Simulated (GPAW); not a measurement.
# InSe2 (P4/nmm) in GPAW: notebook, part 2 of 2

GPAW 26.7.0.

## (3) Equation of state, LDA

run.py reads:

```python
from ase import Atoms
from ase.eos import EquationOfState
from ase.io import Trajectory
from ase.units import GPa
from gpaw import GPAW, PW

atoms = Atoms(['In', 'In', 'Se', 'Se', 'Se', 'Se'],
              cell=[[3.894893, 0.0, 0.0],
                    [0.0, 3.894893, 0.0],
                    [0.0, 0.0, 9.626231]],
              scaled_positions=[[0.5, 0.0, 0.293532],
                                [0.0, 0.5, 0.706468],
                                [0.5, 0.5, 0.0],
                                [0.0, 0.0, 0.0],
                                [0.5, 0.0, 0.633788],
                                [0.0, 0.5, 0.366212]],
              pbc=True)

traj = Trajectory('eos.traj', 'w')
volumes, energies = [], []
for x in [0.94, 0.96, 0.98, 1.0, 1.02, 1.04, 1.06]:
    a = atoms.copy()
    a.set_cell(atoms.cell * x**(1 / 3), scale_atoms=True)
    calc = GPAW(mode=PW(600),
                xc='LDA',
                kpts={'size': (6, 6, 3), 'gamma': True},
                occupations={'name': 'fermi-dirac', 'width': 0.05},
                nbands=42,
                convergence={'density': 1e-05, 'energy': 1e-05},
                maxiter=150,
                txt=f'eos-{x:.2f}.txt')
    a.calc = calc
    energies.append(a.get_potential_energy(force_consistent=True))
    volumes.append(a.get_volume())
    p = -a.get_stress()[:3].mean() / GPa
    calc.write(f'eos-{x:.2f}.gpw')
    traj.write(a)
    print(f'{x:.2f} {volumes[-1]:10.4f} A^3 {energies[-1]:14.6f} eV {p:9.3f} GPa', flush=True)

v0, e0, B = EquationOfState(volumes, energies, eos='birchmurnaghan').fit()
print(f'V0 = {v0:.4f} A^3, E0 = {e0:.6f} eV, B0 = {B / GPa:.2f} GPa')
```

Potentials or basis: the program's PAW data sets (release 1.2.1) made for this functional, pw.

Command:

```bash
> OMP_NUM_THREADS=1 python run.py
```

What it wrote:

```text
__  _  _
 | _ |_)|_||  |
 |__||  | ||/\| - 26.7.0

Input parameters:
  mode=PW(ecut=600.0),
  convergence={'density': 1e-05, 'energy': 1e-05},
  kpts=MonkhorstPack(size=(6, 6, 3), gamma=True),
  maxiter=150,
  nbands=42,
  occupations=Occupations(name='fermi-dirac', width=0.05),
  xc=XC(name='LDA')

Diagonalizing LCAO Hamiltonian
Converting LCAO to pw mode
   .--------.
  /|        |
 * |        |
 | |        |
 | |        |
 |In        |
 | |  Se    |
 | |        |
 | |        |
 |Se        |
 | |  In    |
 | |        |
 | .--------.
 |/    Se  /
 Se-------*

Atoms  # Å, Bohr magnetons
|   | symbol |        x |        y |        z |    initial magnetic moments |
|---|--------|----------|----------|----------|-----------------------------|
| 0 |     In | 1.907692 | 0.000000 | 2.767925 | ( 0.0000,  0.0000,  0.0000) |
| 1 |     In | 0.000000 | 1.907692 | 6.661797 | ( 0.0000,  0.0000,  0.0000) |
| 2 |     Se | 1.907692 | 1.907692 | 0.000000 | ( 0.0000,  0.0000,  0.0000) |
| 3 |     Se | 0.000000 | 0.000000 | 0.000000 | ( 0.0000,  0.0000,  0.0000) |
| 4 |     Se | 1.907692 | 0.000000 | 5.976445 | ( 0.0000,  0.0000,  0.0000) |
| 5 |     Se | 0.000000 | 1.907692 | 3.453277 | ( 0.0000,  0.0000,  0.0000) |

Unit cell  # Å
| periodic |        x |        y |        z |  lengths |    angles |
|----------|----------|----------|----------|----------|-----------|
|      yes | 3.815383 | 0.000000 | 0.000000 | 3.815383 | 90.000000 |
|      yes | 0.000000 | 3.815383 | 0.000000 | 3.815383 | 90.000000 |
|      yes | 0.000000 | 0.000000 | 9.429722 | 9.429722 | 90.000000 |

Number of symmetries: 8
Symmetry operations  # r_c * U_cc + t_c -> r_c
|   | kind |            matrix            |
|---|------|------------------------------|
| 0 |  E   |  1, 0, 0,  0, 1, 0,  0, 0, 1 |
| 1 |  σ   |  1, 0, 0,  0,-1, 0,  0, 0, 1 |
| 2 |  C2  |  0, 1, 0,  1, 0, 0,  0, 0,-1 |
| 3 |  S4  |  0, 1, 0, -1, 0, 0,  0, 0,-1 |
| 4 |  S4  |  0,-1, 0,  1, 0, 0,  0, 0,-1 |
| 5 |  C2  |  0,-1, 0, -1, 0, 0,  0, 0,-1 |
| 6 |  σ   | -1, 0, 0,  0, 1, 0,  0, 0, 1 |
| 7 |  C2  | -1, 0, 0,  0,-1, 0,  0, 0, 1 |

BZ-sampling:
  Number of BZ points: 108
  Number of IBZ points: 20

  Monkhorst-Pack size: [6, 6, 3]
  Monkhorst-Pack shift: [0.08333333333333333, 0.08333333333333333, 0.0]

K-points  # in reciprocal-cell coordinates
|     |                                coordinates |     weight |
|-----|--------------------------------------------|------------|
|   0 | (  0.00000000,   0.00000000,   0.00000000) | 0.00925926 |
|   1 | (  0.00000000,   0.00000000,   0.33333333) | 0.01851852 |
|   2 | (  0.16666667,   0.00000000,   0.00000000) | 0.03703704 |
|   3 | (  0.16666667,   0.00000000,   0.33333333) | 0.07407407 |
|   4 | (  0.16666667,   0.16666667,   0.00000000) | 0.03703704 |
|   5 | (  0.16666667,   0.16666667,   0.33333333) | 0.07407407 |
|   6 | (  0.33333333,   0.00000000,   0.00000000) | 0.03703704 |
|   7 | (  0.33333333,   0.00000000,   0.33333333) | 0.07407407 |
|   8 | (  0.33333333,   0.16666667,   0.00000000) | 0.07407407 |
|   9 | (  0.33333333,   0.16666667,   0.33333333) | 0.14814815 |
| ... |                                            |            |
|  19 | (  0.50000000,   0.50000000,   0.33333333) | 0.01851852 |

Plane wave coefficients: 4621
Cutoff: 600.0 eV

Spin-components: 1 (collinear spins)
Bands:           42
Projectors:      32
Spin-degeneracy: 2
Datatype:        complex128

Parallelization:
  kpt:    1
  domain: 1
  band:   1

Density:
  Valence electrons: 50.0
  Components: 1
  Grid points: [24 24 54]
  Charge: 0.0  # |e|

Potential:
  Grid points: [24 24 54]

species:
  In:
    name:    Indium
    Z:       49.0
    valence: 13
    core:    36
    charge:  0.0  # [|e|]
    compensation charges:
      type: gauss
      rc: 0.36  # [Å]
      lmax: 2
    cutoffs:
      filter: 2.09  # [Å]
      core: 2.48  # [Å]
    projectors
    | kind |    occ | energy [eV] | rcut [Å] |
    |------|--------|-------------|----------|
    |   5s |  2.000 |      -8.474 |    1.185 |
    |   5p |  1.000 |      -2.700 |    1.244 |
    |   4d | 10.000 |     -18.723 |    1.148 |
    |    s |        |      18.738 |    1.185 |
    |    p |        |      24.512 |    1.244 |
    |    d |        |       8.489 |    1.148 |

    Using partial waves for In as LCAO basis

  Se:
    name:    Selenium
    Z:       34.0
    valence: 6
    core:    28
    charge:  0.0  # [|e|]
    compensation charges:
      type: gauss
      rc: 0.27  # [Å]
      lmax: 2
    cutoffs:
      filter: 1.77  # [Å]
      core: 2.67  # [Å]
    projectors
    | kind |    occ | energy [eV] | rcut [Å] |
    |------|--------|-------------|----------|
    |   4s |  2.000 |     -17.472 |    0.847 |
    |   4p |  4.000 |      -6.656 |    1.005 |
    |    s |        |       9.739 |    0.847 |
    |    p |        |      20.555 |    1.005 |
    |    d |        |       0.000 |    0.847 |

    Using partial waves for Se as LCAO basis

Reference energy: -583737.275405  # eV

eigensolver:
  PPCG
  Converge bands: occupied
  niter=2

density mixing:
  MSR1-Mixer
  Pratt-step length: 0.05
  Maximum mixing coefficient: 0.75
  Old densities: 10
  SVD Regularization: 0.005
  Good broyden scale: 1.0
  Trust region scale: 1.0
  Backstep threshold: 4.0
  History deletion threshold: 6.0
  Fourier metric: weight=20.0, sigma=0.015

occupation numbers:
  Fermi-Dirac:
    width: 0.0500  # eV

poisson solver:
  ecut: 4800.0  # eV

xc functional:
  name: None

convergence criteria:
- Maximum integral of absolute [dens]ity change: 1e-05 electrons / valence electron
- Maximum [total energy] change in last 3 cyles: 1e-05 eV / valence electron
- Maximum integral of absolute [eigenst]ate change: 4e-08 eV^2 / valence electron
maximum number of iterations: 150

SCF iterations
|iter     | |      energy | eigst |  dens |
|---------|-|-------------|-------|-------|
|iter:   1| |  -25.245019 | +0.17 |       |
|iter:   2| |  -25.269716 | -1.80 | -1.29 |
|iter:   3| |  -25.005851 | -2.13 | -1.34 |
|iter:   4| |  -24.916426 | -2.75 | -1.63 |
|iter:   5| |  -24.883348 | -3.74 | -1.92 |
|iter:   6| |  -24.882687 | -4.57 | -2.53 |
|iter:   7| |  -24.882702 | -5.56 | -3.15 |
|iter:   8| |  -24.882702c| -6.37 | -3.62 |
|iter:   9| |  -24.882702c| -7.34 | -4.21 |
|iter:  10| |  -24.882702c| -7.56c| -4.65 |
|iter:  11| |  -24.882702c| -7.98c| -5.15c|

Converged in 11 steps
Energy contributions relative to reference atoms: (reference = -583737.275405)

Energy contributions:
  Kinetic:          48.988688
  Coulomb:         -44.787015
  Zero:              0.195766
  External:          0.000000
  Xc:              -29.273940
  Entropy:          -0.012403
  Spinorbit:         0.000000
  ----------------------------
  Free energy:     -24.888904
  Extrapolated:    -24.882702

dipole moment: (-41.062862, -41.062862, -69.660687)  # |e|*Ang

Fermi level: 6.626
Eigenvalues  # (at kpt = [0.000, 0.000, 0.000])
| band index |      eig [eV] | occ [0-2] |
|------------|---------------|-----------|
|          0 |        -8.806 |     2.000 |
|        ... |               |           |
|         16 |         2.322 |     2.000 |
|         17 |         2.426 |     2.000 |
|         18 |         4.103 |     2.000 |
|         19 |         4.103 |     2.000 |
|         20 |         4.191 |     2.000 |
|         21 |         4.621 |     2.000 |
|         22 |         4.799 |     2.000 |
|         23 |         4.799 |     2.000 |
|         24 |         7.009 |     0.001 |
|         25 |         7.238 |     0.000 |
|         26 |         9.834 |     0.000 |
|         27 |         9.834 |     0.000 |
|         28 |         9.882 |     0.000 |
|         29 |        11.127 |     0.000 |
|         30 |        11.288 |     0.000 |
|         31 |        11.771 |     0.000 |
|        ... |               |           |
|         41 |        16.812 |     0.000 |

No gap
No difference between direct/indirect transitions

Stress tensor  # eV/Ang^3
|        x |        y |        z |
|----------|----------|----------|
| 0.009976 | 0.000000 | 0.000000 |
| 0.000000 | 0.009976 | 0.000000 |
| 0.000000 | 0.000000 | 0.013172 |

# Writing to eos-0.94.gpw (mode='')
```

Run time: 8.1 min. Hardware: 1 thread of Arm Neoverse V2, shared host; peak memory 0.45 GiB.

What came out:

| Quantity | Value |
| --- | --- |
| Equilibrium volume | 22.32 Å³/atom (rough: see the caveat) |
| Bulk modulus at fixed shape and positions | 75 GPa (rough) |

Energy against volume, from the lowest point:
```
volume (Å³/atom)  energy (meV/atom)
          22.878               0.00
          23.365               7.31
          23.852              18.33
          24.339              32.60
          24.825              49.72
          25.312              69.30
          25.799              91.03
```

Caveat: the minimum lies near or beyond the end of the volumes run; the cell was scaled at fixed shape and fractional positions, which overstates the stiffness of a crystal with free parameters, most of all of layers and chains.
